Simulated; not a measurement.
**Ge₂NH (singlet): one geometry, many settings**

Aim: run Ge₂NH (singlet) at one geometry under a spread of methods and options, and see what each costs and gives.

Program: an electronic-structure code, Gaussian basis. Level of theory: the settings change from run to run. These are calculated values, not measurements.

20 further runs of the same task are left out: 9 that didn't finish, 11 set aside as unsound or not needed. Runs told in other sessions of the task aren't counted.

## (1) The system

The geometry is a PBE0/def2-TZVP stationary point (not a proven minimum). No spin-orbit coupling is included. The filled d shell of Ge may be among the frozen orbitals whatever the setting's name suggests.

4 atoms, charge 0, spin multiplicity 1.

Atoms are counted from 1 here; the program's logs count them from 0.

Bond lengths: Ge1–Ge2 2.332 Å, Ge2–N3 1.702 Å, N3–H4 1.020 Å. Angles: Ge1–Ge2–N3 168.8°, Ge2–N3–H4 114.3°.

## (2) CCSD on RHF/cc-pVDZ

Input file in.yaml:

```yaml
crystal:
  periodic: [false, false, false]
  atoms:
    - {symbol: Ge, position_ang: [-0.000008, -0.121823, 2.729775]}
    - {symbol: Ge, position_ang: [-0.000015, -0.054440, 0.398639]}
    - {symbol: N, position_ang: [-0.000002, -0.335637, -1.280045]}
    - {symbol: H, position_ang: [0.000025, 0.511900, -1.848369]}
basis:
  gaussian: {orbitals: cc-pVDZ}
magnetization: {spin_polarized: false}
correlation: {method: ccsd, electrons: valence}
scf: {omitted_lower_state_checks: [cluster_reference]}
output: {forces: true}
```

Command:

```console
dft run in.yaml --threads 1 --pin off --events-out ev --progress --plain --max-ram 2393MiB
```

The log of the run, cut to the lines that bear on the results:

```text
Functional definition: HF
  name "HF"
  cite "Fock, Z. Phys. 61, 126 (1930) doi:10.1007/BF01340294"
  parent pbe
[...]
838 factors; integrals over basis functions are off by at most 9.1e-4 eV
[...]
mean field -114439.88365232 eV, -4205.5881540834 hartree, gradient 2.8e-6 eV, S^2 0.000000; 5 other end points of the search recorded, 0 dependent functions left out; unrestricted orbitals would lower it
19 core orbitals not correlated: weight in the atoms' cores, before any rotation towards them, 1.000 or more for the frozen orbitals, at most 0.000 for the correlated occupied ones
reference -114439.88365232 eV, -4205.5881540834 hartree; 17, 17 occupied and 37, 37 virtual orbitals, 838 factors
second order -10.06956867 eV of doubles, -0.00000000 eV of singles
cycle   1  -9.98168758 eV  change    8.8e-2 eV  update   1.6e-1
[...]
cycle  19  -10.66676039 eV  change   -1.6e-7 eV  update   2.3e-7
WARN: the results are in doubt because among natural orbitals full CI differs from the method by -0.108 eV
[...]
Total energy: -114450.55041271 eV, -4205.9801502976 hartree
Atom 0 at    -0.000008    -0.121823     2.729775 Å, force    -0.000003     0.010074     0.285365 eV/Å
Atom 1 at    -0.000015    -0.054440     0.398639 Å, force     0.000002     0.113015     0.467779 eV/Å
Atom 2 at    -0.000002    -0.335637    -1.280045 Å, force    -0.000012    -0.547758    -0.512694 eV/Å
Atom 3 at     0.000025     0.511900    -1.848369 Å, force     0.000012     0.424669    -0.240451 eV/Å
Dipole moment:     0.000004     0.285026     0.214141 e Å
In doubt: among natural orbitals full CI differs from the method by -0.108 eV
Checks for a lower state left out: cluster_reference
```

Run time: 15 s. Hardware: 1 thread of Arm Neoverse V1, shared host.

From the report: correlation -10.6668 eV; T1 0.022; largest double amplitude 0.11. Mind the lines of doubt at the end of the log.

## (3) BCCD(T) on UHF/6-31G

Input file in.yaml:

```yaml
crystal:
  periodic: [false, false, false]
  atoms:
    - {symbol: Ge, position_ang: [-0.000008, -0.121823, 2.729775]}
    - {symbol: Ge, position_ang: [-0.000015, -0.054440, 0.398639]}
    - {symbol: N, position_ang: [-0.000002, -0.335637, -1.280045]}
    - {symbol: H, position_ang: [0.000025, 0.511900, -1.848369]}
basis:
  gaussian: {orbitals: 6-31G}
magnetization: {spin_polarized: true, initial_magnetization: 0}
correlation: {method: bccd_t, electrons: outside_noble_gas, diis_vectors: 2}
scf: {lower_state_search: off}
```

Same command.

The log of the run, cut to the lines that bear on the results:

```text
Functional definition: HF
  name "HF"
  cite "Fock, Z. Phys. 61, 126 (1930) doi:10.1007/BF01340294"
  parent pbe
[...]
667 factors; integrals over basis functions are off by at most 4.4e-4 eV
[...]
mean field -114422.21366173 eV, -4204.9387939066 hartree, gradient 3.2e-6 eV, S^2 0.000000; 0 other end points of the search recorded, 0 dependent functions left out
29 core orbitals not correlated: weight in the atoms' cores, before any rotation towards them, 0.991 or more for the frozen orbitals, at most 0.006 for the correlated occupied ones
reference -114422.21366173 eV, -4204.9387939066 hartree; 7, 7 occupied and 33, 33 virtual orbitals, 667 factors
second order -6.28419629 eV of doubles, -0.00000000 eV of singles
cycle   1  -6.04663116 eV  change    2.4e-1 eV  update   1.6e-1
[...]
cycle  19  -6.62891899 eV  change    4.5e-6 eV  update   1.0e-5
perturbative correction -0.40726038 eV, -0.0149665428 hartree
Total energy: -114429.24984109 eV, -4205.1973687289 hartree
Checks for a lower state left out: stability, starts, cluster_reference, orbital_swaps, neighbouring_geometries, increment
```

Wall time 3.5 s (1 thread of Arm Neoverse V1, shared host).

From the report: ⟨S²⟩ of the determinant 0.000 (pure singlet: 0.00); correlation -7.0362 eV; largest double amplitude 0.11.

## (4) CCSD on UHF/cc-pVDZ

Changes to in.yaml since step 3:

```diff
@@ -8,5 +8,5 @@
 basis:
-  gaussian: {orbitals: 6-31G}
+  gaussian: {orbitals: cc-pVDZ}
 magnetization: {spin_polarized: true, initial_magnetization: 0}
-correlation: {method: bccd_t, electrons: outside_noble_gas, diis_vectors: 2}
-scf: {lower_state_search: off}
+correlation: {method: ccsd, electrons: outside_noble_gas}
+scf: {omitted_lower_state_checks: [cluster_reference]}
```

The command is unchanged.

The log of the run, cut to the lines that bear on the results:

```text
Functional definition: HF
  name "HF"
  cite "Fock, Z. Phys. 61, 126 (1930) doi:10.1007/BF01340294"
  parent pbe
[...]
838 factors; integrals over basis functions are off by at most 9.1e-4 eV
[...]
mean field -114440.77248537 eV, -4205.6208180959 hartree, gradient 2.2e-6 eV, S^2 1.365197; 17 other end points of the search recorded, 0 dependent functions left out
29 core orbitals not correlated: weight in the atoms' cores, before any rotation towards them, 0.995 or more for the frozen orbitals, at most 0.005 for the correlated occupied ones
reference -114440.77248537 eV, -4205.6208180959 hartree; 7, 7 occupied and 37, 37 virtual orbitals, 838 factors
second order -7.65426994 eV of doubles, -0.00000000 eV of singles
cycle   1  -8.11880101 eV  change   -4.6e-1 eV  update   1.3e-1
[...]
cycle  17  -8.97482809 eV  change   -1.1e-5 eV  update   1.3e-5
WARN: in the space of 8 natural orbitals, full CI finds another state of this spin 0.163 eV below this run's state, or below the method's energy where it doesn't find this run's state
WARN: the results are in doubt because among natural orbitals full CI differs from the method by +0.282 eV
Total energy: -114449.74731347 eV, -4205.9506369448 hartree
In doubt: among natural orbitals full CI differs from the method by +0.282 eV
Checks for a lower state left out: cluster_reference
```

Wall time 30 s (1 thread of Arm Neoverse V1, shared host).

From the report: ⟨S²⟩ of the determinant 1.365 (pure singlet: 0.00); correlation -8.9748 eV; T1 0.072; largest double amplitude 0.10. The determinant of CCSD (⟨S²⟩ 1.37) is far from a pure spin state, so its energy mixes those of several spin states; that is harmless only where they are near-degenerate. Mind the lines of doubt at the end of the log.

## (5) CISD/cc-pVDZ

Changes to in.yaml since step 4:

```diff
@@ -9,4 +9,4 @@
   gaussian: {orbitals: cc-pVDZ}
-magnetization: {spin_polarized: true, initial_magnetization: 0}
-correlation: {method: ccsd, electrons: outside_noble_gas}
-scf: {omitted_lower_state_checks: [cluster_reference]}
+correlation: {active_space: {ras: {orbitals: [7, 0, 37], electrons: 14, max_holes: 2, max_particles: 2}, fixed_orbitals: true}}
+scf: {lower_state_search: off}
+output: {forces: true}
```

Same command.

The log of the run, cut to the lines that bear on the results:

```text
Functional definition: HF
  name "HF"
  cite "Fock, Z. Phys. 61, 126 (1930) doi:10.1007/BF01340294"
  parent pbe
[...]
838 factors; integrals over basis functions are off by at most 9.1e-4 eV
[...]
mean field -114439.88365232 eV, -4205.5881540834 hartree, gradient 2.8e-6 eV, S^2 0.000000; 0 other end points of the search recorded, 0 dependent functions left out
reference -114439.88365232 eV, -4205.5881540834 hartree; 36, 36 occupied and 37, 37 virtual orbitals, 838 factors
state -114448.29999109 eV, -4205.8974488285 hartree
[...]
Total energy: -114448.29999109 eV, -4205.8974488285 hartree
Atom 0 at    -0.000008    -0.121823     2.729775 Å, force    -0.000003     0.015293     0.346075 eV/Å
Atom 1 at    -0.000015    -0.054440     0.398639 Å, force     0.000006    -0.003527    -0.108645 eV/Å
Atom 2 at    -0.000002    -0.335637    -1.280045 Å, force    -0.000008    -0.183180    -0.136596 eV/Å
Atom 3 at     0.000025     0.511900    -1.848369 Å, force     0.000004     0.171414    -0.100834 eV/Å
Dipole moment:     0.000003     0.299825     0.250173 e Å
Checks for a lower state left out: starts, cluster_reference, orbital_swaps, neighbouring_geometries, increment
```

Run time: 7 s. Hardware: 1 thread of Arm Neoverse V1, shared host.

From the report: 95,572 determinants.

## (6) MP2 on RHF/def2-SVP

Input file in.yaml:

```yaml
crystal:
  periodic: [false, false, false]
  atoms:
    - {symbol: Ge, position_ang: [-0.000008, -0.121823, 2.729775]}
    - {symbol: Ge, position_ang: [-0.000015, -0.054440, 0.398639]}
    - {symbol: N, position_ang: [-0.000002, -0.335637, -1.280045]}
    - {symbol: H, position_ang: [0.000025, 0.511900, -1.848369]}
basis:
  gaussian: {orbitals: def2-SVP, point_charges: [{charge: -1.00, position_ang: [2.927, -0.963, -0.637]}]}
magnetization: {spin_polarized: false}
correlation: {method: mp2, electrons: outside_noble_gas}
accuracy: high
```

Launched as before.

The log of the run, cut to the lines that bear on the results:

```text
Functional definition: HF
  name "HF"
  cite "Fock, Z. Phys. 61, 126 (1930) doi:10.1007/BF01340294"
  parent pbe
[...]
1529 factors; integrals over basis functions are off by at most 1.3e-8 eV
[...]
mean field -114426.18231915 eV, -4205.0846393766 hartree, gradient 1.5e-8 eV, S^2 0.000000; 6 other end points of the search recorded, 0 dependent functions left out; unrestricted orbitals would lower it
29 core orbitals not correlated: weight in the atoms' cores, before any rotation towards them, 0.998 or more for the frozen orbitals, at most 0.003 for the correlated occupied ones
reference -114426.18231915 eV, -4205.0846393766 hartree; 7, 7 occupied and 47, 47 virtual orbitals, 1529 factors
second order -9.10105635 eV of doubles, -0.00000000 eV of singles
Total energy: -114435.28337550 eV, -4205.4190970286 hartree
```

It took 7 s on 1 thread of Arm Neoverse V1, shared host; peak memory 0.27 GiB.

## (7) CISD/6-31G

Input file in.yaml:

```yaml
crystal:
  periodic: [false, false, false]
  atoms:
    - {symbol: Ge, position_ang: [-0.000008, -0.121823, 2.729775]}
    - {symbol: Ge, position_ang: [-0.000015, -0.054440, 0.398639]}
    - {symbol: N, position_ang: [-0.000002, -0.335637, -1.280045]}
    - {symbol: H, position_ang: [0.000025, 0.511900, -1.848369]}
basis:
  gaussian: {orbitals: 6-31G}
correlation: {active_space: {ras: {orbitals: [7, 0, 33], electrons: 14, max_holes: 2, max_particles: 2}, fixed_orbitals: true}}
```

Same command.

The log of the run:

```text
Functional definition: HF
  name "HF"
  cite "Fock, Z. Phys. 61, 126 (1930) doi:10.1007/BF01340294"
  parent pbe
  exchange = exact_x
  correlation = 0
667 factors; integrals over basis functions are off by at most 4.4e-4 eV
mean field evaluation 1: about -114417.3672 eV, gradient 4.1e1 eV
mean field evaluation 2: about -114417.4234 eV, gradient 4.1e1 eV
mean field evaluation 4: about -114422.0997 eV, gradient 3.8e0 eV
mean field evaluation 8: about -114422.2113 eV, gradient 3.0e-1 eV
mean field evaluation 16: about -114401.4121 eV, gradient 3.3e1 eV
mean field evaluation 32: about -114421.6184 eV, gradient 1.2e-2 eV
mean field evaluation 64: about -114421.6177 eV, gradient 2.3e-1 eV
mean field -114422.21366173 eV, -4204.9387939066 hartree, gradient 3.5e-6 eV, S^2 0.000000; 8 other end points of the search recorded, 0 dependent functions left out
reference -114422.21366173 eV, -4204.9387939066 hartree; 36, 36 occupied and 33, 33 virtual orbitals, 667 factors
state -114428.09752798 eV, -4205.1550220031 hartree
Total energy: -114428.09752798 eV, -4205.1550220031 hartree
```

Wall time 4.8 s (1 thread of Arm Neoverse V1, shared host).

From the report: 76,000 determinants.

## (8) CISD/aug-cc-pVDZ

Changes to in.yaml since step 7:

```diff
@@ -8,3 +8,3 @@
 basis:
-  gaussian: {orbitals: 6-31G}
-correlation: {active_space: {ras: {orbitals: [7, 0, 33], electrons: 14, max_holes: 2, max_particles: 2}, fixed_orbitals: true}}
+  gaussian: {orbitals: aug-cc-pVDZ}
+correlation: {active_space: {ras: {orbitals: [7, 0, 68], electrons: 14, max_holes: 2, max_particles: 2}, fixed_orbitals: true}}
```

Same command.

The log of the run:

```text
Functional definition: HF
  name "HF"
  cite "Fock, Z. Phys. 61, 126 (1930) doi:10.1007/BF01340294"
  parent pbe
  exchange = exact_x
  correlation = 0
1133 factors; integrals over basis functions are off by at most 9.9e-4 eV
mean field evaluation 1: about -114434.1247 eV, gradient 4.7e1 eV
mean field evaluation 2: about -114434.1436 eV, gradient 4.7e1 eV
mean field evaluation 4: about -114440.0433 eV, gradient 5.4e0 eV
mean field evaluation 8: about -114440.2393 eV, gradient 1.4e-1 eV
mean field evaluation 16: about -114438.9836 eV, gradient 8.8e0 eV
mean field evaluation 32: about -114439.7181 eV, gradient 1.6e-3 eV
mean field evaluation 64: about -114433.5089 eV, gradient 4.8e1 eV
mean field -114440.23968714 eV, -4205.6012381219 hartree, gradient 2.2e-6 eV, S^2 0.000000; 8 other end points of the search recorded, 0 dependent functions left out
reference -114440.23968714 eV, -4205.6012381219 hartree; 36, 36 occupied and 68, 68 virtual orbitals, 1133 factors
state -114448.92988497 eV, -4205.9205970017 hartree
Total energy: -114448.92988497 eV, -4205.9205970017 hartree
```

It took 26 s on 1 thread of Arm Neoverse V1, shared host; peak memory 0.44 GiB.

From the report: 323,205 determinants.

## (9) BCCD on UHF/cc-pVDZ

Changes to in.yaml since step 8:

```diff
@@ -8,3 +8,4 @@
 basis:
-  gaussian: {orbitals: aug-cc-pVDZ}
-correlation: {active_space: {ras: {orbitals: [7, 0, 68], electrons: 14, max_holes: 2, max_particles: 2}, fixed_orbitals: true}}
+  gaussian: {orbitals: cc-pVDZ}
+magnetization: {spin_polarized: true, initial_magnetization: 0}
+correlation: {method: bccd, electrons: outside_noble_gas}
```

Same command.

The log of the run, cut to the lines that bear on the results:

```text
Functional definition: HF
  name "HF"
  cite "Fock, Z. Phys. 61, 126 (1930) doi:10.1007/BF01340294"
  parent pbe
[...]
838 factors; integrals over basis functions are off by at most 9.1e-4 eV
[...]
mean field -114440.77248537 eV, -4205.6208180959 hartree, gradient 2.2e-6 eV, S^2 1.365197; 19 other end points of the search recorded, 0 dependent functions left out
determinant -114440.77248537 eV, -4205.6208180959 hartree, with singles and doubles -114449.70905689 eV, -4205.9492310418 hartree
determinant -114440.18583617 eV, -4205.5992591354 hartree, with singles and doubles -114449.42992882 eV, -4205.9389732743 hartree
determinant -114439.88365232 eV, -4205.5881540834 hartree, with singles and doubles -114449.56659226 eV, -4205.9439955629 hartree
determinant -114439.30676185 eV, -4205.5669537500 hartree, with singles and doubles -114448.84301043 eV, -4205.9174044211 hartree
determinant -114440.77248537 eV, -4205.6208180959 hartree, with singles and doubles -114449.74731501 eV, -4205.9506370015 hartree
determinant -114440.18583617 eV, -4205.5992591354 hartree, with singles and doubles -114449.53762019 eV, -4205.9429308589 hartree
determinant -114439.88365232 eV, -4205.5881540834 hartree, with singles and doubles -114449.56793309 eV, -4205.9440448375 hartree
29 core orbitals not correlated: weight in the atoms' cores, before any rotation towards them, 0.995 or more for the frozen orbitals, at most 0.005 for the correlated occupied ones
reference -114440.77248537 eV, -4205.6208180959 hartree; 7, 7 occupied and 37, 37 virtual orbitals, 838 factors
second order -7.65426994 eV of doubles, -0.00000000 eV of singles
cycle   1  -8.83968411 eV  change    1.4e-1 eV  update   6.5e-2
[...]
cycle  16  -8.91416315 eV  change   -4.3e-6 eV  update   1.0e-5
WARN: in the space of 8 natural orbitals, full CI finds another state of this spin 0.178 eV below this run's state, or below the method's energy where it doesn't find this run's state
WARN: the results are in doubt because among natural orbitals full CI differs from the method by +0.214 eV
Total energy: -114449.68664852 eV, -4205.9484075494 hartree
In doubt: among natural orbitals full CI differs from the method by +0.214 eV
```

Wall time 1.7 min (1 thread of Arm Neoverse V1, shared host).

From the report: ⟨S²⟩ of the determinant 1.365 (pure singlet: 0.00); correlation -8.9142 eV; largest double amplitude 0.11. The determinant of BCCD (⟨S²⟩ 1.37) is far from a pure spin state, so its energy mixes those of several spin states; that is harmless only where they are near-degenerate. Mind the lines of doubt at the end of the log.

## (10) All runs side by side

 † marks a result that the program doubts.

```tsv
level	correlated	functions	energy (eV)	time
CCSD on RHF/cc-pVDZ †	valence	73	-114450.5504	15 s
BCCD(T) on UHF/6-31G	outside noble gas	69	-114429.2498	3.5 s
CCSD on UHF/cc-pVDZ †	outside noble gas	73	-114449.7473	30 s
CISD/cc-pVDZ	outside noble gas	73	-114448.3000	7 s
MP2 on RHF/def2-SVP (beside a point charge)	outside noble gas	83	-114435.2834	7 s
CISD/6-31G	outside noble gas	69	-114428.0975	4.8 s
CISD/aug-cc-pVDZ	outside noble gas	104	-114448.9299	26 s
BCCD on UHF/cc-pVDZ †	outside noble gas	73	-114449.6866	1.7 min
```

## (11) Outcome

```
quantity                           value
    runs                               8
quickest     BCCD(T) on UHF/6-31G, 3.5 s
 slowest  BCCD on UHF/cc-pVDZ †, 1.7 min
```

In words: Total energies in different bases, with other cores or another treatment of relativity can't be set against each other. «valence» and «outside noble gas» are the program's key words; the logs give how many orbitals each freezes, and for Ga to Kr the 3d shell needn't follow the word's plain sense. BCCD on UHF/cc-pVDZ † took 30 times as long as BCCD(T) on UHF/6-31G; the jobs differ in more than the method.
